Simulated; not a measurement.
**CH₄BNOS: Born-Oppenheimer dynamics**

What does CH₄BNOS do in its first 40 fs with a Langevin thermostat, with the temperature set to 700 K?

Method: BLYP/def2-SVP; program: unnamed code, Gaussian basis.

### Step 1. The relaxed structure

An earlier PBE0-D4 in a triple-zeta def2 set relaxation fixed the geometry.

SMILES `BNC(=O)S`, 9 atoms, charge 0, spin multiplicity 1.

Atoms are counted from 1 here; the program's logs count them from 0.

Bond lengths: B1–N2 1.411 Å, B1–H6 1.193 Å, B1–H7 1.187 Å, N2–C3 1.392 Å, N2–H8 1.010 Å, C3–O4 1.194 Å, C3–S5 1.790 Å, S5–H9 1.340 Å. Angles: N2–B1–H6 116.8°, N2–B1–H7 119.5°, H6–B1–H7 123.7°, B1–N2–C3 125.6°, B1–N2–H8 119.8°, C3–N2–H8 114.6°, N2–C3–O4 125.0°, N2–C3–S5 111.3°, O4–C3–S5 123.7°, C3–S5–H9 93.2°.

Geometry (Å):

```mol
CH4BNOS
  3D, bonds by distance, orders not assigned

  9  8  0  0  0  0  0  0  0  0999 V2000
    0.0972   -0.3403   -1.6826 B   0  0
   -0.3491   -0.3560   -0.3441 N   0  0
    0.2347    0.3375    0.7128 C   0  0
    1.1913    1.0458    0.6222 O   0  0
   -0.6356    0.0341    2.2477 S   0  0
   -0.5226   -0.9955   -2.4637 H   0  0
    1.0486    0.3074   -1.9737 H   0  0
   -1.1569   -0.9064   -0.0912 H   0  0
    0.1809    0.8271    2.9555 H   0  0
  1  2  8  0
  2  3  8  0
  3  4  8  0
  3  5  8  0
  1  6  8  0
  1  7  8  0
  2  8  8  0
  5  9  8  0
M  END
```

### Step 2. Dynamics

in.yaml reads:

```yaml
crystal:
  periodic: [false, false, false]
  atoms:
    - {symbol: B, position_ang: [0.097186, -0.340266, -1.682558]}
    - {symbol: N, position_ang: [-0.349072, -0.355963, -0.344077]}
    - {symbol: C, position_ang: [0.234678, 0.337483, 0.712831]}
    - {symbol: O, position_ang: [1.191256, 1.045787, 0.622210]}
    - {symbol: S, position_ang: [-0.635637, 0.034145, 2.247714]}
    - {symbol: H, position_ang: [-0.522606, -0.995486, -2.463665]}
    - {symbol: H, position_ang: [1.048638, 0.307382, -1.973708]}
    - {symbol: H, position_ang: [-1.156871, -0.906431, -0.091236]}
    - {symbol: H, position_ang: [0.180928, 0.827148, 2.955489]}
basis:
  gaussian: {orbitals: def2-SVP}
hamiltonian: {xc: {name: BLYP}}
md: {timestep: 2 fs, n_steps: 20, ensemble: nvt_langevin, temperature: 700, initial_velocities: maxwell_boltzmann, friction: 0.01, seed: 600}
```

On the command line:

```
$ dft run in.yaml --threads 2 --pin off --events-out ev --progress --plain --max-ram 4352MiB
```

Output, shortened:

```text
Functional definition: BLYP
  name "BLYP"
  cite "Becke, Phys. Rev. A 38, 3098 (1988) doi:10.1103/PhysRevA.38.3098"
  cite "Lee, Yang & Parr, Phys. Rev. B 37, 785 (1988) doi:10.1103/PhysRevB.37.785"
[...]
1064 factors; their error is unknown
[...]
mean field -16142.73380640 eV, -593.2345254473 hartree, gradient 6.9e-5 eV, S^2 0.000000; 0 other end points of the search recorded, 0 dependent functions left out
[...]
reference -16142.73411387 eV, -593.2345367465 hartree; 23, 23 occupied and 71, 71 virtual orbitals, 1064 factors
md step     0: t =     0.00 fs  T =   622.2 K  F+E_penalty+E_count = -16142.73380640 eV  E_kin = 0.723856 eV  (29 SCF iters)
[...]
md step     5: t =    10.00 fs  T =   415.9 K  F+E_penalty+E_count = -16142.36501002 eV  E_kin = 0.483794 eV  (32 SCF iters)
[...]
md step    10: t =    20.00 fs  T =   539.4 K  F+E_penalty+E_count = -16142.31882718 eV  E_kin = 0.627517 eV  (32 SCF iters)
[...]
md step    15: t =    30.00 fs  T =   561.6 K  F+E_penalty+E_count = -16142.17432372 eV  E_kin = 0.653354 eV  (31 SCF iters)
[...]
md step    19: t =    38.00 fs  T =   758.9 K  F+E_penalty+E_count = -16142.24311515 eV  E_kin = 0.882812 eV  (31 SCF iters)
[...]
md step    20: t =    40.00 fs  T =   749.0 K  F+E_penalty+E_count = -16142.17549860 eV  E_kin = 0.871352 eV  (31 SCF iters)
Total energy: -16142.17581790 eV, -593.2140197479 hartree
Atom 0 at    -0.027310    -0.679580    -1.697956 Å, force     1.073889     0.403294     0.570202 eV/Å
Atom 1 at    -0.472249    -0.316282    -0.358930 Å, force    -1.703636    -1.105337    -1.067101 eV/Å
Atom 2 at     0.147521     0.431332     0.566212 Å, force     4.543273     2.072577     2.908914 eV/Å
Atom 3 at     1.212247     1.074404     0.465993 Å, force    -2.391272    -0.944958    -0.461319 eV/Å
Atom 4 at    -0.523933     0.076673     2.331102 Å, force    -1.760163    -0.836028    -1.283310 eV/Å
Atom 5 at    -0.736033    -1.518801    -2.112847 Å, force    -0.471363    -0.513126    -0.818259 eV/Å
Atom 6 at     1.055781    -0.309953    -2.277914 Å, force    -1.371368    -0.154084     0.911465 eV/Å
Atom 7 at    -1.332727    -0.759246     0.076037 Å, force     0.878964     0.251439    -1.020621 eV/Å
Atom 8 at     0.380631     0.636985     3.099571 Å, force     1.201676     0.826223     0.260030 eV/Å
Dipole moment:    -0.367934    -0.234694     0.060939 e Å
```

Wall time 18 s (2 threads of Intel Xeon Platinum 8559C, shared host).

### Step 3. The trajectory

Step by step, with energies from the first frame:

```tsv
time (fs)	T (K)	potential (meV)	B1–H6 (Å)
0.0	622	0.0	1.193
2.0	633	122.0	1.262
4.0	406	386.4	1.292
6.0	390	427.3	1.269
8.0	457	320.9	1.218
10.0	416	368.8	1.163
12.0	406	376.2	1.143
14.0	498	303.5	1.205
16.0	488	337.4	1.291
18.0	477	389.6	1.324
20.0	539	415.0	1.295
22.0	464	570.9	1.213
24.0	345	804.6	1.118
26.0	445	714.9	1.133
28.0	564	549.7	1.239
30.0	562	559.5	1.322
32.0	506	616.9	1.343
34.0	526	572.4	1.284
36.0	725	387.0	1.166
38.0	759	490.7	1.090
40.0	749	558.3	1.174
```

Positions (Å) and forces (eV/Å) at 40.0 fs:

```xyz
9

B    -0.027   -0.680   -1.698    1.074    0.403    0.570
N    -0.472   -0.316   -0.359   -1.704   -1.105   -1.067
C     0.148    0.431    0.566    4.543    2.073    2.909
O     1.212    1.074    0.466   -2.391   -0.945   -0.461
S    -0.524    0.077    2.331   -1.760   -0.836   -1.283
H    -0.736   -1.519   -2.113   -0.471   -0.513   -0.818
H     1.056   -0.310   -2.278   -1.371   -0.154    0.911
H    -1.333   -0.759    0.076    0.879    0.251   -1.021
H     0.381    0.637    3.100    1.202    0.826    0.260
```

### Step 4. Summary of results

```
                         quantity                          value
                           length             20 steps of 2.0 fs
temperature, first and last frame                     622, 749 K
         temperature, second half  mean 562 K, from 345 to 759 K
           swing of the potential                        805 meV
                   range of B1–H6               1.090 to 1.343 Å
```

In words: The temperature starts at 622 K and ranges from 345 to 759 K; in so small a system it swings widely. The first value differs from the one set because the log counts other degrees of freedom than the draw of velocities did. B1–H6 swings most, by 0.25 Å; no bond breaks. A run of 40 fs gives no averages.
